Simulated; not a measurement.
# C₂H₆F₂O₂Si: single points with varied inputs, part 2 of 2

Gaussian basis; the settings change from run to run. Earlier steps stand in the parts before.

## Step 6: RPBE/6-31G

This run has atoms shaken by 0.03 Å, finite nuclei, D3(BJ) with three-body dispersion, relativity set to none.

Input file in.yaml:

```yaml
crystal:
  periodic: [false, false, false]
  atoms:
    - {symbol: C, position_ang: [-1.931678, -0.242924, 1.243467]}
    - {symbol: O, position_ang: [-0.983391, -0.077514, 0.244827]}
    - {symbol: Si, position_ang: [0.347541, 0.893966, 0.177485]}
    - {symbol: F, position_ang: [-0.151194, 2.437994, 0.157062]}
    - {symbol: F, position_ang: [1.133767, 0.705067, 1.435436]}
    - {symbol: O, position_ang: [1.128855, 0.621556, -1.177416]}
    - {symbol: C, position_ang: [1.611848, -0.663754, -1.549681]}
    - {symbol: H, position_ang: [-1.377178, -0.383898, 2.273778]}
    - {symbol: H, position_ang: [-2.529405, -1.097551, 1.071238]}
    - {symbol: H, position_ang: [-2.532212, 0.715337, 1.331996]}
    - {symbol: H, position_ang: [2.380743, -1.016829, -0.868319]}
    - {symbol: H, position_ang: [2.027546, -0.514496, -2.594856]}
    - {symbol: H, position_ang: [0.816283, -1.399231, -1.656571]}
basis:
  gaussian: {orbitals: 6-31G, nuclear_model: gaussian}
hamiltonian: {xc: {name: RPBE}, dispersion: d3bjatm, pseudopotentials: {relativity: none}}
output: {forces: true}
```

Command:

```
$ dft run in.yaml --threads 4 --pin off --events-out ev --progress --plain --max-ram 11315MiB
```

Standard output, shortened:

```text
Functional definition: RPBE
  name "RPBE"
  cite "Hammer, Hansen & Nørskov, Phys. Rev. B 59, 7413 (1999) doi:10.1103/PhysRevB.59.7413"
  cite "Perdew, Burke & Ernzerhof, Phys. Rev. Lett. 77, 3865 (1996) doi:10.1103/PhysRevLett.77.3865"
[...]
887 factors; integrals over basis functions are off by at most 2.0e-4 eV
[...]
mean field -19573.50898181 eV, -719.3131876808 hartree, gradient 6.2e-5 eV, S^2 0.000000; 0 other end points of the search recorded, 0 dependent functions left out
[...]
reference -19573.50901538 eV, -719.3131889143 hartree; 33, 33 occupied and 46, 46 virtual orbitals, 887 factors
Total energy: -19574.77254928 eV, -719.3596229286 hartree
Atom 0 at    -1.931678    -0.242924     1.243467 Å, force     0.478220     1.935864     3.550902 eV/Å
Atom 1 at    -0.983391    -0.077514     0.244827 Å, force     0.351658    -1.050230    -1.877430 eV/Å
[...]
Atom 3 at    -0.151194     2.437994     0.157062 Å, force    -0.534457     2.234705    -0.036286 eV/Å
Atom 4 at     1.133767     0.705067     1.435436 Å, force     5.153966    -1.172767     7.838090 eV/Å
Atom 5 at     1.128855     0.621556    -1.177416 Å, force     1.449224     0.108332    -2.439341 eV/Å
Atom 6 at     1.611848    -0.663754    -1.549681 Å, force     0.857846    -0.341283    -2.521483 eV/Å
Atom 7 at    -1.377178    -0.383898     2.273778 Å, force    -1.020176     0.114583    -1.298080 eV/Å
Atom 8 at    -2.529405    -1.097551     1.071238 Å, force    -0.957309    -1.097166    -0.414277 eV/Å
Atom 9 at    -2.532212     0.715337     1.331996 Å, force     0.057523    -0.929564     0.046352 eV/Å
Atom 10 at     2.380743    -1.016829    -0.868319 Å, force     0.420818    -0.192310     0.276862 eV/Å
Atom 11 at     2.027546    -0.514496    -2.594856 Å, force    -0.021536    -0.335194     1.018086 eV/Å
Atom 12 at     0.816283    -1.399231    -1.656571 Å, force    -0.503778    -0.250785     0.289430 eV/Å
Dipole moment:    -0.021322    -0.607024     0.060543 e Å
```

Wall time 1.4 s (4 threads of Arm Neoverse V1, shared host).

Largest force 9.454 eV/Å, dipole 2.93 D.

## Step 7: LC-wPBE/cc-pVTZ-DK

Set apart from the defaults: atoms shaken by 0.03 Å.

Input file in.yaml:

```yaml
crystal:
  periodic: [false, false, false]
  atoms:
    - {symbol: C, position_ang: [-1.918346, -0.202304, 1.297232]}
    - {symbol: O, position_ang: [-0.940098, -0.076064, 0.200566]}
    - {symbol: Si, position_ang: [0.202497, 0.858619, 0.215937]}
    - {symbol: F, position_ang: [-0.127607, 2.443188, 0.110071]}
    - {symbol: F, position_ang: [1.105365, 0.767470, 1.450291]}
    - {symbol: O, position_ang: [1.121268, 0.620188, -1.152702]}
    - {symbol: C, position_ang: [1.612943, -0.656072, -1.593006]}
    - {symbol: H, position_ang: [-1.367352, -0.409321, 2.188125]}
    - {symbol: H, position_ang: [-2.523050, -1.057444, 1.037390]}
    - {symbol: H, position_ang: [-2.542953, 0.617107, 1.366235]}
    - {symbol: H, position_ang: [2.485499, -1.001125, -0.928971]}
    - {symbol: H, position_ang: [2.043679, -0.515461, -2.574038]}
    - {symbol: H, position_ang: [0.830503, -1.360709, -1.578043]}
basis:
  gaussian: {orbitals: cc-pVTZ-DK}
hamiltonian: {xc: {name: LC-wPBE}}
output: {forces: true}
```

Launched as before.

Standard output, shortened:

```text
Functional definition: LC-wPBE
  name "LC-wPBE"
  cite "Vydrov & Scuseria, J. Chem. Phys. 125, 234109 (2006) doi:10.1063/1.2409292"
  cite "Heyd & Scuseria, J. Chem. Phys. 120, 7274 (2004) doi:10.1063/1.1668634"
  cite "Ernzerhof & Perdew, J. Chem. Phys. 109, 3313 (1998) doi:10.1063/1.476928"
  cite "Perdew, Burke & Ernzerhof, Phys. Rev. Lett. 77, 3865 (1996) doi:10.1103/PhysRevLett.77.3865"
  parent pbe
[...]
1585 factors; their error is unknown
488 factors; integrals over basis functions are off by at most 2.0e-5 eV
[...]
mean field -19603.02054029 eV, -720.3977174512 hartree, gradient 5.3e-5 eV, S^2 0.000000; 0 other end points of the search recorded, 0 dependent functions left out
[...]
reference -19603.02054030 eV, -720.3977174515 hartree; 33, 33 occupied and 265, 265 virtual orbitals, 1585 factors
Total energy: -19603.02054030 eV, -720.3977174515 hartree
Relativity: scalar
[...]
Atom 3 at    -0.127607     2.443188     0.110071 Å, force    -0.299668    -0.928945     0.253969 eV/Å
Atom 4 at     1.105365     0.767470     1.450291 Å, force     1.285456    -0.406807     2.444653 eV/Å
Atom 5 at     1.121268     0.620188    -1.152702 Å, force    -0.298387    -0.559534     0.721166 eV/Å
Atom 6 at     1.612943    -0.656072    -1.593006 Å, force     1.969080     1.451133     1.625807 eV/Å
Atom 7 at    -1.367352    -0.409321     2.188125 Å, force     0.158712     0.018794     0.770312 eV/Å
Atom 8 at    -2.523050    -1.057444     1.037390 Å, force    -0.143047    -0.287337     0.055065 eV/Å
Atom 9 at    -2.542953     0.617107     1.366235 Å, force    -0.993153     2.000297     0.115665 eV/Å
Atom 10 at     2.485499    -1.001125    -0.928971 Å, force    -1.344852     0.378246    -0.760756 eV/Å
Atom 11 at     2.043679    -0.515461    -2.574038 Å, force    -0.182592    -0.065331    -0.363266 eV/Å
Atom 12 at     0.830503    -1.360709    -1.578043 Å, force    -0.852264    -1.089522    -0.176701 eV/Å
Dipole moment:    -0.433603    -0.625653     0.248859 e Å
```

Wall time 6 s (4 threads of Arm Neoverse V1, shared host); peak memory 0.66 GiB.

Largest force 9.061 eV/Å, dipole 3.85 D.

## Step 8: MP2/def2-TZVPP

Options: the search for lower states set to light.

Input file in.yaml:

```yaml
crystal:
  periodic: [false, false, false]
  atoms:
    - {symbol: C, position_ang: [-1.896929, -0.228570, 1.274498]}
    - {symbol: O, position_ang: [-0.985949, -0.085980, 0.201910]}
    - {symbol: Si, position_ang: [0.282316, 0.903168, 0.152745]}
    - {symbol: F, position_ang: [-0.150570, 2.418210, 0.109645]}
    - {symbol: F, position_ang: [1.125487, 0.732822, 1.484161]}
    - {symbol: O, position_ang: [1.162127, 0.617143, -1.155130]}
    - {symbol: C, position_ang: [1.632242, -0.646086, -1.583132]}
    - {symbol: H, position_ang: [-1.373295, -0.387298, 2.221429]}
    - {symbol: H, position_ang: [-2.524635, -1.095888, 1.068823]}
    - {symbol: H, position_ang: [-2.534924, 0.655063, 1.361858]}
    - {symbol: H, position_ang: [2.422408, -1.011662, -0.921387]}
    - {symbol: H, position_ang: [2.041008, -0.527186, -2.586659]}
    - {symbol: H, position_ang: [0.821215, -1.378634, -1.613861]}
basis:
  gaussian: {orbitals: def2-TZVPP}
hamiltonian: {xc: {name: HF}}
correlation: {method: mp2}
scf: {lower_state_search: light}
```

The command is unchanged.

Standard output:

```text
Functional definition: HF
  name "HF"
  cite "Fock, Z. Phys. 61, 126 (1930) doi:10.1007/BF01340294"
  parent pbe
  exchange = exact_x
  correlation = 0
1903 factors; integrals over basis functions are off by at most 1.2e-3 eV
mean field evaluation 1: about -19511.3587 eV, gradient 5.1e1 eV
mean field evaluation 2: about -19511.7140 eV, gradient 5.2e1 eV
mean field evaluation 4: about -19516.2200 eV, gradient 3.9e0 eV
mean field evaluation 8: about -19516.2840 eV, gradient 2.9e-1 eV
mean field -19516.28414517 eV, -717.2102137226 hartree, gradient 3.3e-6 eV, S^2 0.000000; 0 other end points of the search recorded, 0 dependent functions left out
11 core orbitals not correlated: weight in the atoms' cores, before any rotation towards them, 1.000 or more for the frozen orbitals, at most 0.000 for the correlated occupied ones
reference -19516.28414517 eV, -717.2102137226 hartree; 22, 22 occupied and 279, 279 virtual orbitals, 1903 factors
second order -38.67960256 eV of doubles, -0.00000000 eV of singles
Total energy: -19554.96374773 eV, -718.6316628986 hartree
```

Wall time 7 s (4 threads of Arm Neoverse V1, shared host); peak memory 0.94 GiB.

## Step 9: BLYP/def2-mTZVPP

Set apart from the defaults: D4 dispersion.

Edit in.yaml of step 8 so:

```diff
@@ -17,5 +17,4 @@
 basis:
-  gaussian: {orbitals: def2-TZVPP}
-hamiltonian: {xc: {name: HF}}
-correlation: {method: mp2}
-scf: {lower_state_search: light}
+  gaussian: {orbitals: def2-mTZVPP}
+hamiltonian: {xc: {name: BLYP}, dispersion: d4}
+output: {forces: true}
```

Launched as before.

Standard output, shortened:

```text
Functional definition: BLYP
  name "BLYP"
  cite "Becke, Phys. Rev. A 38, 3098 (1988) doi:10.1103/PhysRevA.38.3098"
  cite "Lee, Yang & Parr, Phys. Rev. B 37, 785 (1988) doi:10.1103/PhysRevB.37.785"
[...]
1566 factors; their error is unknown
[...]
mean field -19585.52786348 eV, -719.7548734352 hartree, gradient 1.9e-5 eV, S^2 0.000000; 0 other end points of the search recorded, 0 dependent functions left out
[...]
reference -19585.52823945 eV, -719.7548872520 hartree; 33, 33 occupied and 158, 158 virtual orbitals, 1566 factors
Total energy: -19586.13808059 eV, -719.7772985004 hartree
Atom 0 at    -1.896929    -0.228570     1.274498 Å, force    -0.463923    -0.102462     0.504258 eV/Å
Atom 1 at    -0.985949    -0.085980     0.201910 Å, force    -0.103584    -0.439672    -0.659402 eV/Å
Atom 2 at     0.282316     0.903168     0.152745 Å, force    -0.039105    -0.139184    -0.162852 eV/Å
Atom 3 at    -0.150570     2.418210     0.109645 Å, force    -0.305655     1.081226    -0.047853 eV/Å
Atom 4 at     1.125487     0.732822     1.484161 Å, force     0.599218    -0.118936     0.936510 eV/Å
Atom 5 at     1.162127     0.617143    -1.155130 Å, force     0.161288     0.633704    -0.439979 eV/Å
Atom 6 at     1.632242    -0.646086    -1.583132 Å, force     0.247459    -0.608196    -0.245461 eV/Å
Atom 7 at    -1.373295    -0.387298     2.221429 Å, force     0.090355    -0.040486     0.219298 eV/Å
Atom 8 at    -2.524635    -1.095888     1.068823 Å, force    -0.147103    -0.190096    -0.033750 eV/Å
Atom 9 at    -2.534924     0.655063     1.361858 Å, force    -0.154634     0.187851     0.038260 eV/Å
Atom 10 at     2.422408    -1.011662    -0.921387 Å, force     0.178461    -0.100962     0.133308 eV/Å
Atom 11 at     2.041008    -0.527186    -2.586659 Å, force     0.095600     0.012204    -0.222568 eV/Å
Atom 12 at     0.821215    -1.378634    -1.613861 Å, force    -0.158377    -0.174991    -0.019769 eV/Å
Dipole moment:    -0.151334    -0.473926     0.007730 e Å
```

It took 2.7 s on 4 threads of Arm Neoverse V1, shared host; peak memory 0.25 GiB.

Largest force 1.125 eV/Å, dipole 2.39 D.

## Step 10: PBEsol/x2c-TZVPPall

Options: D3(BJ) with three-body dispersion.

Edit in.yaml of step 9 so:

```diff
@@ -17,4 +17,3 @@
 basis:
-  gaussian: {orbitals: def2-mTZVPP}
-hamiltonian: {xc: {name: BLYP}, dispersion: d4}
-output: {forces: true}
+  gaussian: {orbitals: x2c-TZVPPall}
+hamiltonian: {xc: {name: PBEsol}, dispersion: d3bjatm}
```

Launched as before.

Standard output:

```text
Functional definition: PBEsol
  name "PBEsol"
  cite "Perdew et al., Phys. Rev. Lett. 100, 136406 (2008) doi:10.1103/PhysRevLett.100.136406"
  cite "Perdew, Burke & Ernzerhof, Phys. Rev. Lett. 77, 3865 (1996) doi:10.1103/PhysRevLett.77.3865"
  parent pbesol
  exchange = pbesol_x
  correlation = pbesol_c
1630 factors; their error is unknown
mean field evaluation 1: about -19529.0301 eV, gradient 9.1e1 eV
mean field evaluation 2: about -19499.0273 eV, gradient 1.6e2 eV
mean field evaluation 4: about -19543.5604 eV, gradient 1.0e1 eV
mean field evaluation 8: about -19543.7193 eV, gradient 2.6e-1 eV
mean field evaluation 16: about -19543.6844 eV, gradient 2.0e-4 eV
mean field -19543.68441815 eV, -718.2171551818 hartree, gradient 7.9e-5 eV, S^2 0.000000; 0 other end points of the search recorded, 0 dependent functions left out
reference -19543.68446279 eV, -718.2171568223 hartree; 33, 33 occupied and 279, 279 virtual orbitals, 1630 factors
Total energy: -19543.78393710 eV, -718.2208124359 hartree
Relativity: scalar
```

Wall time 3.7 s (4 threads of Arm Neoverse V1, shared host); peak memory 0.47 GiB.

## Step 11: The runs in one table

```tsv
level	charge	multiplicity	geometry	functions	energy (eV)	time
revPBE/x2c-TZVPPall	0	3	shaken	312	-19600.497	34 s
B97M-V/aug-cc-pVDZ	1	2	scaled	219	-19586.470	46 s
B3LYP5/pcseg-2	0	1	relaxed	298	-19582.851	7.5 s
BHLYP/aug-cc-pVDZ	1	2	relaxed	219	-19567.538	45 s
RPBE/6-31G	0	1	shaken	79	-19574.773	1.4 s
LC-wPBE/cc-pVTZ-DK	0	1	shaken	298	-19603.021	6 s
MP2/def2-TZVPP	0	1	relaxed	312	-19554.964	7 s
BLYP/def2-mTZVPP	0	1	relaxed	191	-19586.138	2.7 s
PBEsol/x2c-TZVPPall	0	1	relaxed	312	-19543.784	3.7 s
```

## Step 12: What came out

This closing draws on all 2 parts.

| quantity | value |
| --- | --- |
| runs | 9 |
| quickest | RPBE/6-31G, 1.4 s |
| slowest | B97M-V/aug-cc-pVDZ, 46 s |
| spread of total energies, same state and geometry | 42.4 eV |
| dipole, same state and geometry | 2.39 to 2.48 D |

**Reading.** B97M-V/aug-cc-pVDZ took 34 times as long as RPBE/6-31G. The jobs differ in tasks and options as well as level. Total energies at one charge and spin differ by 42 eV between levels, so only differences within one level mean anything. Some of these runs are scalar-relativistic and others not, which shifts the totals of all-electron atoms past neon by several eV an atom and more; core potentials, where a basis has them, take the core out of the total altogether. At the PBE0-D4/def2-TZVP geometry and in the same state, the sound runs without point charges leave forces up to 1.12 eV/Å (BLYP/def2-mTZVPP), against 9.5 eV/Å where the atoms were moved.
